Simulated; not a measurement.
# C₈H₈O₃: single points with varied inputs

How do the results and run time of C₈H₈O₃ respond when the settings are drawn wide?

Program: an electronic-structure code, Gaussian basis. Level of theory: the settings change from run to run. These are calculated values, not measurements.

## (1) The relaxed structure

The geometry comes from an earlier relaxation with PBE0-D4 in a triple-zeta def2 set; it is a stationary point, not always the lowest conformer.

SMILES `COc1ccc(C(=O)O)cc1`, 19 atoms, charge 0, spin multiplicity 1.

Atoms are counted from 1 here; the program's logs count them from 0.

Bond lengths: C1–O2 1.409 Å, C1–H12 1.095 Å, C1–H13 1.095 Å, C1–H14 1.088 Å, O2–C3 1.345 Å, C3–C4 1.397 Å, C3–C11 1.393 Å, C4–C5 1.374 Å, C4–H15 1.083 Å, C5–C6 1.396 Å, C5–H16 1.083 Å, C6–C7 1.472 Å, C6–C10 1.389 Å, C7–O8 1.205 Å, C7–O9 1.348 Å, O9–H17 0.966 Å, C10–C11 1.385 Å, C10–H18 1.082 Å and more. Angles: O2–C1–H12 111.4°, O2–C1–H13 111.4°, O2–C1–H14 106.1°, H12–C1–H13 109.3°, H12–C1–H14 109.3°, H13–C1–H14 109.3°, C1–O2–C3 118.2°, O2–C3–C4 115.9°, O2–C3–C11 124.2°, C4–C3–C11 119.9°, C3–C4–C5 120.0°, C3–C4–H15 118.5°, C5–C4–H15 121.5°, C4–C5–C6 120.6°, C4–C5–H16 120.9°, C6–C5–H16 118.5°, C5–C6–C7 118.3°, C5–C6–C10 119.2° and more.

## (2) B2GP-PLYP/pcseg-2

This run has multiplicity 3.

File in.yaml:

```yaml
crystal:
  periodic: [false, false, false]
  atoms:
    - {symbol: C, position_ang: [1.363833, -2.189378, -2.231109]}
    - {symbol: O, position_ang: [0.253450, -1.322567, -2.227783]}
    - {symbol: C, position_ang: [0.024165, -0.587092, -1.124854]}
    - {symbol: C, position_ang: [-1.089324, 0.255211, -1.174505]}
    - {symbol: C, position_ang: [-1.402177, 1.044653, -0.093695]}
    - {symbol: C, position_ang: [-0.615866, 1.014511, 1.059343]}
    - {symbol: C, position_ang: [-0.995903, 1.880500, 2.187271]}
    - {symbol: O, position_ang: [-1.944524, 2.624079, 2.198868]}
    - {symbol: O, position_ang: [-0.167044, 1.770890, 3.244684]}
    - {symbol: C, position_ang: [0.489825, 0.175138, 1.102766]}
    - {symbol: C, position_ang: [0.815901, -0.625297, 0.020786]}
    - {symbol: H, position_ang: [1.281717, -2.947067, -1.445038]}
    - {symbol: H, position_ang: [2.301515, -1.638158, -2.106045]}
    - {symbol: H, position_ang: [1.362280, -2.678984, -3.203045]}
    - {symbol: H, position_ang: [-1.689253, 0.267282, -2.076140]}
    - {symbol: H, position_ang: [-2.262137, 1.702832, -0.116779]}
    - {symbol: H, position_ang: [-0.511781, 2.377450, 3.913529]}
    - {symbol: H, position_ang: [1.103794, 0.146772, 1.993783]}
    - {symbol: H, position_ang: [1.681541, -1.270775, 0.077974]}
basis:
  gaussian: {orbitals: pcseg-2}
magnetization: {spin_polarized: true, initial_magnetization: 2}
hamiltonian: {xc: {name: B2GP-PLYP}}
output: {forces: true}
```

Started as:

```sh
dft run in.yaml --threads 4 --pin off --events-out ev --progress --plain --max-ram 46080MiB --backend cuda --devices 0, --max-vram 37GiB
```

Standard output:

```text
Functional definition: B2GP-PLYP
  name "B2GP-PLYP"
  cite "Karton, Tarnopolsky, Lamère, Schatz & Martin, J. Phys. Chem. A 112, 12868 (2008) doi:10.1021/jp801805p"
  cite "Becke, Phys. Rev. A 38, 3098 (1988) doi:10.1103/PhysRevA.38.3098"
  cite "Lee, Yang & Parr, Phys. Rev. B 37, 785 (1988) doi:10.1103/PhysRevB.37.785"
  parameter a = 0.65
  parameter c = 0.36
  exchange = (1 - a)*b88_x + a*exact_x
  correlation = (1 - c)*lyp_c + c*(mp2_os + mp2_ss)
2658 factors; integrals over basis functions are off by at most 9.3e-4 eV
mean field evaluation 1: about -14523.4869 eV, gradient 4.6e1 eV
mean field evaluation 2: about -14523.8807 eV, gradient 4.6e1 eV
mean field evaluation 4: about -14532.8232 eV, gradient 6.8e0 eV
mean field evaluation 8: about -14533.1224 eV, gradient 1.1e0 eV
mean field evaluation 16: about -14533.1956 eV, gradient 3.3e-1 eV
mean field evaluation 32: about -14533.1036 eV, gradient 2.9e-1 eV
mean field -14533.24201521 eV, -534.0867930735 hartree, gradient 6.9e-6 eV, S^2 2.135678; 2 other end points of the search recorded, 0 dependent functions left out
11 core orbitals not correlated: weight in the atoms' cores, before any rotation towards them, 1.000 or more for the frozen orbitals, at most 0.000 for the correlated occupied ones
reference -14533.24218246 eV, -534.0867992201 hartree; 30, 28 occupied and 401, 403 virtual orbitals, 2658 factors
second order -59.22632283 eV of doubles, -0.00000000 eV of singles
the calculation of the forces begins
Total energy: -14554.56365868 eV, -534.8703490189 hartree
Atom 0 at     1.363833    -2.189378    -2.231109 Å, force     0.464992    -0.439888    -0.153689 eV/Å
Atom 1 at     0.253450    -1.322567    -2.227783 Å, force    -0.364822     0.286564     0.005288 eV/Å
Atom 2 at     0.024165    -0.587092    -1.124854 Å, force     2.063368    -1.790707    -0.363787 eV/Å
Atom 3 at    -1.089324     0.255211    -1.174505 Å, force    -2.750147     2.576521     0.860204 eV/Å
Atom 4 at    -1.402177     1.044653    -0.093695 Å, force    -0.953376    -0.570404    -2.598612 eV/Å
Atom 5 at    -0.615866     1.014511     1.059343 Å, force    -2.357678     2.821050     1.948585 eV/Å
Atom 6 at    -0.995903     1.880500     2.187271 Å, force     0.770089    -1.268384    -1.326275 eV/Å
Atom 7 at    -1.944524     2.624079     2.198868 Å, force    -1.162149     0.891849    -0.024153 eV/Å
Atom 8 at    -0.167044     1.770890     3.244684 Å, force     0.408152    -0.006940     0.615012 eV/Å
Atom 9 at     0.489825     0.175138     1.102766 Å, force     3.795534    -3.280409    -0.641191 eV/Å
Atom 10 at     0.815901    -0.625297     0.020786 Å, force     0.340241     0.676992     1.864933 eV/Å
Atom 11 at     1.281717    -2.947067    -1.445038 Å, force    -0.028770     0.200014    -0.155815 eV/Å
Atom 12 at     2.301515    -1.638158    -2.106045 Å, force    -0.243060    -0.075182    -0.016711 eV/Å
Atom 13 at     1.362280    -2.678984    -3.203045 Å, force    -0.010556     0.106818     0.195359 eV/Å
Atom 14 at    -1.689253     0.267282    -2.076140 Å, force     0.061406     0.048865     0.191533 eV/Å
Atom 15 at    -2.262137     1.702832    -0.116779 Å, force     0.175712    -0.152699    -0.031385 eV/Å
Atom 16 at    -0.511781     2.377450     3.913529 Å, force     0.070926    -0.130638    -0.148557 eV/Å
Atom 17 at     1.103794     0.146772     1.993783 Å, force    -0.118771    -0.036101    -0.254685 eV/Å
Atom 18 at     1.681541    -1.270775     0.077974 Å, force    -0.161090     0.142678     0.033945 eV/Å
Dipole moment:     0.613802    -0.723417    -0.486402 e Å
```

It took 11 s on 1 × H100 (card shared with other runs) with 4 threads of AMD EPYC 7R13, shared host; peak host memory 3.5 GiB.

Largest force 5.057 eV/Å, dipole 5.12 D, ⟨S²⟩ 2.136. The spin excess of 0.14 shows a contaminated determinant.

## (3) SPW92/STO-3G

This run has charge -1, multiplicity 2, relativity set to scalar.

Changes to in.yaml since step 2:

```diff
@@ -23,5 +23,5 @@
 basis:
-  gaussian: {orbitals: pcseg-2}
-magnetization: {spin_polarized: true, initial_magnetization: 2}
-hamiltonian: {xc: {name: B2GP-PLYP}}
-output: {forces: true}
+  gaussian: {orbitals: STO-3G}
+total_charge: -1
+magnetization: {spin_polarized: true, initial_magnetization: 1}
+hamiltonian: {xc: {name: SPW92}, pseudopotentials: {relativity: scalar}}
```

Started as:

```sh
dft run in.yaml --threads 4 --pin off --events-out ev --progress --plain --max-ram 46080MiB --backend cpu
```

Standard output:

```text
Functional definition: SPW92
  name "SPW92"
  cite "Dirac, Proc. Camb. Phil. Soc. 26, 376 (1930) doi:10.1017/S0305004100016108"
  cite "Slater, Phys. Rev. 81, 385 (1951) doi:10.1103/PhysRev.81.385"
  cite "Perdew & Wang, Phys. Rev. B 45, 13244 (1992) doi:10.1103/PhysRevB.45.13244"
  exchange = slater_x
  correlation = pw_c
913 factors; integrals over basis functions are off by at most 4.8e-5 eV
mean field evaluation 1: about -14255.3031 eV, gradient 2.2e1 eV
mean field evaluation 2: about -14236.2000 eV, gradient 6.4e1 eV
mean field evaluation 4: about -14258.1791 eV, gradient 6.8e0 eV
mean field evaluation 8: about -14258.5131 eV, gradient 4.4e-1 eV
mean field evaluation 16: about -14258.2422 eV, gradient 2.8e-3 eV
mean field evaluation 32: about -14258.0902 eV, gradient 9.6e-1 eV
mean field -14258.24218901 eV, -523.9807358625 hartree, gradient 1.1e-5 eV, S^2 0.751782; 3 other end points of the search recorded, 0 dependent functions left out
reference -14258.24221813 eV, -523.9807369325 hartree; 41, 40 occupied and 22, 23 virtual orbitals, 913 factors
Total energy: -14258.24221813 eV, -523.9807369325 hartree
Relativity: scalar
```

Run time: 1.2 s. Hardware: 4 threads of AMD EPYC 7R13, shared host.

⟨S²⟩ 0.752.

## (4) revPBE/def2-SVPD

Set apart from the defaults: D3(BJ) with three-body dispersion, high accuracy, the search for lower states set to off.

Changes to in.yaml since step 3:

```diff
@@ -23,5 +23,6 @@
 basis:
-  gaussian: {orbitals: STO-3G}
-total_charge: -1
-magnetization: {spin_polarized: true, initial_magnetization: 1}
-hamiltonian: {xc: {name: SPW92}, pseudopotentials: {relativity: scalar}}
+  gaussian: {orbitals: def2-SVPD}
+hamiltonian: {xc: {name: revPBE}, dispersion: d3bjatm}
+accuracy: high
+scf: {lower_state_search: off}
+output: {forces: true}
```

Started as:

```sh
dft run in.yaml --threads 4 --pin off --events-out ev --progress --plain --max-ram 46080MiB --backend cuda --devices 0, --max-vram 37GiB
```

Standard output:

```text
Functional definition: revPBE
  name "revPBE"
  cite "Zhang & Yang, Phys. Rev. Lett. 80, 890 (1998) doi:10.1103/PhysRevLett.80.890"
  cite "Perdew, Burke & Ernzerhof, Phys. Rev. Lett. 77, 3865 (1996) doi:10.1103/PhysRevLett.77.3865"
  parameter kappa = 1.245
  parameter beta = 0.06672455060314922
  exchange = pbe_x(kappa = kappa, mu = beta*pi^2/3)
  correlation = pbe_c(beta = beta)
these checks for a lower state are left out or cut short: stability, starts, cluster_reference, orbital_swaps, neighbouring_geometries, increment
5943 factors; integrals over basis functions are off by at most 1.2e-8 eV
mean field evaluation 1: about -14537.5380 eV, gradient 8.6e1 eV
mean field evaluation 2: about -14507.0892 eV, gradient 1.5e2 eV
mean field evaluation 4: about -14553.5303 eV, gradient 1.4e1 eV
mean field evaluation 8: about -14553.8981 eV, gradient 6.5e-1 eV
mean field evaluation 16: about -14553.8842 eV, gradient 2.4e-3 eV
mean field -14553.88423619 eV, -534.8453807030 hartree, gradient 4.6e-8 eV, S^2 0.000000; 0 other end points of the search recorded, 0 dependent functions left out
the calculation of the forces begins
reference -14553.88424329 eV, -534.8453809640 hartree; 40, 40 occupied and 253, 253 virtual orbitals, 5943 factors
Total energy: -14555.22604132 eV, -534.8946911321 hartree
Atom 0 at     1.363833    -2.189378    -2.231109 Å, force     0.098483    -0.152437    -0.149926 eV/Å
Atom 1 at     0.253450    -1.322567    -2.227783 Å, force    -0.256283    -0.108497    -0.609760 eV/Å
Atom 2 at     0.024165    -0.587092    -1.124854 Å, force    -0.020504    -0.080715    -0.192580 eV/Å
Atom 3 at    -1.089324     0.255211    -1.174505 Å, force    -0.292334     0.043071    -0.365048 eV/Å
Atom 4 at    -1.402177     1.044653    -0.093695 Å, force    -0.383327     0.262147    -0.071923 eV/Å
Atom 5 at    -0.615866     1.014511     1.059343 Å, force    -0.147892     0.307460     0.380250 eV/Å
Atom 6 at    -0.995903     1.880500     2.187271 Å, force     0.636012    -0.672202    -0.350660 eV/Å
Atom 7 at    -1.944524     2.624079     2.198868 Å, force    -1.490793     1.165320     0.011246 eV/Å
Atom 8 at    -0.167044     1.770890     3.244684 Å, force     0.820349    -0.378408     0.513556 eV/Å
Atom 9 at     0.489825     0.175138     1.102766 Å, force     0.360093    -0.113494     0.330413 eV/Å
Atom 10 at     0.815901    -0.625297     0.020786 Å, force     0.398090    -0.254998     0.110110 eV/Å
Atom 11 at     1.281717    -2.947067    -1.445038 Å, force    -0.033564    -0.353702     0.366810 eV/Å
Atom 12 at     2.301515    -1.638158    -2.106045 Å, force     0.439511     0.253334     0.060372 eV/Å
Atom 13 at     1.362280    -2.678984    -3.203045 Å, force     0.022141    -0.235571    -0.432215 eV/Å
Atom 14 at    -1.689253     0.267282    -2.076140 Å, force    -0.295410     0.008555    -0.438567 eV/Å
Atom 15 at    -2.262137     1.702832    -0.116779 Å, force    -0.410384     0.309568    -0.020152 eV/Å
Atom 16 at    -0.511781     2.377450     3.913529 Å, force    -0.146105     0.315294     0.399165 eV/Å
Atom 17 at     1.103794     0.146772     1.993783 Å, force     0.292634    -0.022958     0.405295 eV/Å
Atom 18 at     1.681541    -1.270775     0.077974 Å, force     0.409284    -0.291767     0.053613 eV/Å
Dipole moment:     0.556906    -0.526003    -0.183326 e Å
Checks for a lower state left out: stability, starts, cluster_reference, orbital_swaps, neighbouring_geometries, increment
```

Run time: 5.5 s. Hardware: 1 × H100 (card shared with other runs) with 4 threads of AMD EPYC 7R13, shared host; peak host memory 1.5 GiB.

Largest force 1.892 eV/Å, dipole 3.78 D.

## (5) revPBE/def2-mTZVP

Options: atoms shaken by 0.03 Å, D4 dispersion, high accuracy.

File in.yaml:

```yaml
crystal:
  periodic: [false, false, false]
  atoms:
    - {symbol: C, position_ang: [1.358151, -2.174097, -2.246213]}
    - {symbol: O, position_ang: [0.267125, -1.291275, -2.183987]}
    - {symbol: C, position_ang: [0.000651, -0.597032, -1.114706]}
    - {symbol: C, position_ang: [-1.098992, 0.292494, -1.162250]}
    - {symbol: C, position_ang: [-1.389342, 1.034569, -0.091065]}
    - {symbol: C, position_ang: [-0.593372, 0.969370, 1.091755]}
    - {symbol: C, position_ang: [-0.988236, 1.855819, 2.164179]}
    - {symbol: O, position_ang: [-1.953426, 2.618623, 2.169665]}
    - {symbol: O, position_ang: [-0.229675, 1.789622, 3.271470]}
    - {symbol: C, position_ang: [0.518500, 0.101150, 1.087386]}
    - {symbol: C, position_ang: [0.813788, -0.686780, 0.083954]}
    - {symbol: H, position_ang: [1.251754, -2.900999, -1.474169]}
    - {symbol: H, position_ang: [2.303296, -1.644092, -2.106082]}
    - {symbol: H, position_ang: [1.395192, -2.675990, -3.170246]}
    - {symbol: H, position_ang: [-1.682461, 0.251978, -2.033813]}
    - {symbol: H, position_ang: [-2.267364, 1.725711, -0.155667]}
    - {symbol: H, position_ang: [-0.485718, 2.364064, 3.913203]}
    - {symbol: H, position_ang: [1.064360, 0.118695, 1.981091]}
    - {symbol: H, position_ang: [1.677846, -1.265588, 0.054223]}
basis:
  gaussian: {orbitals: def2-mTZVP}
hamiltonian: {xc: {name: revPBE}, dispersion: d4}
accuracy: high
output: {forces: true}
```

Started as:

```sh
dft run in.yaml --threads 4 --pin off --events-out ev --progress --plain --max-ram 46080MiB --backend cpu
```

Standard output:

```text
Functional definition: revPBE
  name "revPBE"
  cite "Zhang & Yang, Phys. Rev. Lett. 80, 890 (1998) doi:10.1103/PhysRevLett.80.890"
  cite "Perdew, Burke & Ernzerhof, Phys. Rev. Lett. 77, 3865 (1996) doi:10.1103/PhysRevLett.77.3865"
  parameter kappa = 1.245
  parameter beta = 0.06672455060314922
  exchange = pbe_x(kappa = kappa, mu = beta*pi^2/3)
  correlation = pbe_c(beta = beta)
5199 factors; integrals over basis functions are off by at most 6.4e-8 eV
mean field evaluation 1: about -14546.6852 eV, gradient 1.0e2 eV
mean field evaluation 2: about -14519.0427 eV, gradient 1.5e2 eV
mean field evaluation 4: about -14566.5473 eV, gradient 1.9e1 eV
mean field evaluation 8: about -14567.2627 eV, gradient 7.2e-1 eV
mean field evaluation 16: about -14567.2537 eV, gradient 1.4e-3 eV
mean field -14567.25366682 eV, -535.3366982163 hartree, gradient 3.5e-8 eV, S^2 0.000000; 0 other end points of the search recorded, 0 dependent functions left out
the calculation of the forces begins
reference -14567.25367294 eV, -535.3366984415 hartree; 40, 40 occupied and 208, 208 virtual orbitals, 5199 factors
Total energy: -14569.02701723 eV, -535.4018676421 hartree
Atom 0 at     1.358151    -2.174097    -2.246213 Å, force     0.663574     0.754022     1.209289 eV/Å
Atom 1 at     0.267125    -1.291275    -2.183987 Å, force    -0.681144    -0.672865    -2.877104 eV/Å
Atom 2 at     0.000651    -0.597032    -1.114706 Å, force     0.698787     0.870578     2.738999 eV/Å
Atom 3 at    -1.098992     0.292494    -1.162250 Å, force     1.670294    -2.058645    -0.682666 eV/Å
Atom 4 at    -1.389342     1.034569    -0.091065 Å, force    -1.066540     1.848551     2.000674 eV/Å
Atom 5 at    -0.593372     0.969370     1.091755 Å, force    -0.623271    -0.031917    -1.617544 eV/Å
Atom 6 at    -0.988236     1.855819     2.164179 Å, force    -1.061234     0.961085     0.874539 eV/Å
Atom 7 at    -1.953426     2.618623     2.169665 Å, force    -0.342917     0.111199    -0.629756 eV/Å
Atom 8 at    -0.229675     1.789622     3.271470 Å, force     3.277642    -4.057350    -2.568625 eV/Å
Atom 9 at     0.518500     0.101150     1.087386 Å, force    -1.944826     2.715013     2.802873 eV/Å
Atom 10 at     0.813788    -0.686780     0.083954 Å, force    -1.251768    -0.854086    -4.368024 eV/Å
Atom 11 at     1.251754    -2.900999    -1.474169 Å, force     0.081763    -0.989995     0.931030 eV/Å
Atom 12 at     2.303296    -1.644092    -2.106082 Å, force     0.332153     0.193138     0.060923 eV/Å
Atom 13 at     1.395192    -2.675990    -3.170246 Å, force    -0.342942    -0.484397    -1.579301 eV/Å
Atom 14 at    -1.682461     0.251978    -2.033813 Å, force    -0.929123     0.235691    -1.321090 eV/Å
Atom 15 at    -2.267364     1.725711    -0.155667 Å, force     0.710307    -0.451704     0.385479 eV/Å
Atom 16 at    -0.485718     2.364064     3.913203 Å, force    -1.866346     3.275747     3.114205 eV/Å
Atom 17 at     1.064360     0.118695     1.981091 Å, force     1.188732    -0.198820     1.345462 eV/Å
Atom 18 at     1.677846    -1.265588     0.054223 Å, force     1.486855    -1.165244     0.180637 eV/Å
Dipole moment:     0.648631    -0.665625    -0.360326 e Å
```

Run time: 17 s. Hardware: 4 threads of AMD EPYC 7R13, shared host; peak memory 1.9 GiB.

Largest force 5.814 eV/Å, dipole 4.79 D.

## (6) HSE06/STO-3G

This run has unrestricted orbitals, density fitting with def2-universal-jkfit, D4 dispersion.

File in.yaml:

```yaml
crystal:
  periodic: [false, false, false]
  atoms:
    - {symbol: C, position_ang: [1.363833, -2.189378, -2.231109]}
    - {symbol: O, position_ang: [0.253450, -1.322567, -2.227783]}
    - {symbol: C, position_ang: [0.024165, -0.587092, -1.124854]}
    - {symbol: C, position_ang: [-1.089324, 0.255211, -1.174505]}
    - {symbol: C, position_ang: [-1.402177, 1.044653, -0.093695]}
    - {symbol: C, position_ang: [-0.615866, 1.014511, 1.059343]}
    - {symbol: C, position_ang: [-0.995903, 1.880500, 2.187271]}
    - {symbol: O, position_ang: [-1.944524, 2.624079, 2.198868]}
    - {symbol: O, position_ang: [-0.167044, 1.770890, 3.244684]}
    - {symbol: C, position_ang: [0.489825, 0.175138, 1.102766]}
    - {symbol: C, position_ang: [0.815901, -0.625297, 0.020786]}
    - {symbol: H, position_ang: [1.281717, -2.947067, -1.445038]}
    - {symbol: H, position_ang: [2.301515, -1.638158, -2.106045]}
    - {symbol: H, position_ang: [1.362280, -2.678984, -3.203045]}
    - {symbol: H, position_ang: [-1.689253, 0.267282, -2.076140]}
    - {symbol: H, position_ang: [-2.262137, 1.702832, -0.116779]}
    - {symbol: H, position_ang: [-0.511781, 2.377450, 3.913529]}
    - {symbol: H, position_ang: [1.103794, 0.146772, 1.993783]}
    - {symbol: H, position_ang: [1.681541, -1.270775, 0.077974]}
basis:
  gaussian: {orbitals: STO-3G, fitting: {mean_field: def2-universal-jkfit}}
magnetization: {spin_polarized: true, initial_magnetization: 0}
hamiltonian: {xc: {name: HSE06}, dispersion: d4}
output: {forces: true}
```

Same command.

Standard output:

```text
Functional definition: HSE06
  name "HSE06"
  cite "Heyd, Scuseria & Ernzerhof, J. Chem. Phys. 118, 8207 (2003) doi:10.1063/1.1564060"
  cite "Krukau, Vydrov, Izmaylov & Scuseria, J. Chem. Phys. 125, 224106 (2006) doi:10.1063/1.2404663"
  cite "Heyd & Scuseria, J. Chem. Phys. 120, 7274 (2004) doi:10.1063/1.1668634"
  cite "Ernzerhof & Perdew, J. Chem. Phys. 109, 3313 (1998) doi:10.1063/1.476928"
  cite "Perdew, Burke & Ernzerhof, Phys. Rev. Lett. 77, 3865 (1996) doi:10.1103/PhysRevLett.77.3865"
  parent pbe
  parameter a = 0.25
  parameter omega = 0.11/bohr
  # The whole range is PBE's own exchange, as in plane waves. The composition of these papers is wPBEh.
  exchange = pbe_x - a*pbe_x_sr(omega) + a*exact_x_sr(omega)
  correlation = pbe_c
975 factors; integrals over basis functions are off by at most 5.1e-3 eV
975 factors; integrals over basis functions are off by at most 1.8e-7 eV
mean field evaluation 1: about -14360.5766 eV, gradient 2.3e1 eV
mean field evaluation 2: about -14351.7959 eV, gradient 4.9e1 eV
mean field evaluation 4: about -14363.7734 eV, gradient 2.2e0 eV
mean field evaluation 8: about -14363.7969 eV, gradient 3.6e-2 eV
mean field -14363.79688019 eV, -527.8597992156 hartree, gradient 6.4e-5 eV, S^2 0.000000; 0 other end points of the search recorded, 0 dependent functions left out
the calculation of the forces begins
reference -14363.79691216 eV, -527.8598003907 hartree; 40, 40 occupied and 23, 23 virtual orbitals, 975 factors
Total energy: -14364.22390908 eV, -527.8754922381 hartree
Atom 0 at     1.363833    -2.189378    -2.231109 Å, force     0.918795    -0.443435     0.539611 eV/Å
Atom 1 at     0.253450    -1.322567    -2.227783 Å, force    -1.692141    -0.109475    -2.827430 eV/Å
Atom 2 at     0.024165    -0.587092    -1.124854 Å, force     0.470543     0.227110     1.174870 eV/Å
Atom 3 at    -1.089324     0.255211    -1.174505 Å, force    -0.628609     0.321394    -0.332563 eV/Å
Atom 4 at    -1.402177     1.044653    -0.093695 Å, force    -0.174946     0.109990    -0.052229 eV/Å
Atom 5 at    -0.615866     1.014511     1.059343 Å, force     0.396180    -0.538418    -0.455922 eV/Å
Atom 6 at    -0.995903     1.880500     2.187271 Å, force     0.948347    -1.258503    -1.029217 eV/Å
Atom 7 at    -1.944524     2.624079     2.198868 Å, force    -3.986993     3.094479    -0.012350 eV/Å
Atom 8 at    -0.167044     1.770890     3.244684 Å, force     3.622860    -2.592778     0.444746 eV/Å
Atom 9 at     0.489825     0.175138     1.102766 Å, force     0.264578    -0.186312     0.039684 eV/Å
Atom 10 at     0.815901    -0.625297     0.020786 Å, force     0.449414    -0.021409     0.651662 eV/Å
Atom 11 at     1.281717    -2.947067    -1.445038 Å, force     0.147571    -0.460032     0.357861 eV/Å
Atom 12 at     2.301515    -1.638158    -2.106045 Å, force     0.587785     0.104816     0.072776 eV/Å
Atom 13 at     1.362280    -2.678984    -3.203045 Å, force     0.044652    -0.321015    -0.566642 eV/Å
Atom 14 at    -1.689253     0.267282    -2.076140 Å, force    -0.269038     0.009107    -0.396661 eV/Å
Atom 15 at    -2.262137     1.702832    -0.116779 Å, force    -0.454677     0.359039     0.009429 eV/Å
Atom 16 at    -0.511781     2.377450     3.913529 Å, force    -1.274764     1.944679     1.884523 eV/Å
Atom 17 at     1.103794     0.146772     1.993783 Å, force     0.295157     0.027325     0.508524 eV/Å
Atom 18 at     1.681541    -1.270775     0.077974 Å, force     0.335287    -0.266563    -0.010673 eV/Å
Dipole moment:     0.414167    -0.346346    -0.047511 e Å
```

It took 2.4 s on 4 threads of AMD EPYC 7R13, shared host.

Largest force 5.047 eV/Å, dipole 2.60 D, ⟨S²⟩ 0.000.

(Part 1 of 2 ends here.)
